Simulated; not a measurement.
# Ti3Ag under changes of volume

One of the cells (17.312 Å³/atom); the others are scaled copies at fixed shape and fractional positions:

```
CELL_PARAMETERS angstrom
4.18700 0.00000 0.00000
0.00000 4.18700 0.00000
0.00000 0.00000 3.95000
ATOMIC_POSITIONS crystal
Ag 0.00000 0.00000 0.00000
Ti 0.50000 0.50000 0.00000
Ti 0.50000 0.00000 0.50000
Ti 0.00000 0.50000 0.50000
```

- Program: an electronic-structure code
- Functional: PBEsol
- Potentials or basis: built-in PAW
- Cutoff: 420 eV (not typed: the program's choice for these potentials)
- k mesh: 7 × 7 × 7
- Occupations: fermi-dirac, width 0.05 eV
- Spin: no spin polarisation

```csv
volume (Å³/atom),energy over the lowest point (meV/atom),pressure (GPa)
16.273,0.00,1.3
16.619,0.29,-1.3
16.966,5.98,-3.7
17.312,?,?
17.658,31.34,-7.7
18.004,50.06,-9.4
18.351,72.26,-10.9
```

What does the run at 17.312 Å³/atom give?

Energy over the lowest point 16.50 meV/atom; pressure -5.8 GPa.

Worked out: A Birch-Murnaghan fit of order 3 (a polynomial in V^(-2/3)) to the other rows has its minimum at 16.43 Å³/atom with B0 = V·E''(V) = 126 GPa and B' = 4.3 at fixed shape and positions, which overstates the stiffness. It gives 16.51 meV/atom at 17.312 Å³/atom, against the run's 16.50, and -dE/dV = -5.9 GPa, against -5.8.

Energies are extrapolated to zero smearing.

Caveats: the PAW data sets come from PBE, with cores solved anew for the run's functional, which leaves a small shift of forces and pressure.

Cost: 7 timed runs behind this (PBEsol single point; inputs of 4 atoms) took 5.9 to 8.4 s of wall time each (median 7.9 s), on one thread of Intel Xeon at 2.3 GHz. Launch command: `dft run input.yaml --threads 1 --pin off --max-ram 3584MiB --backend cpu --events-out ev --progress --plain --runs-dir out`. The hosts were shared, and the program was a development build.
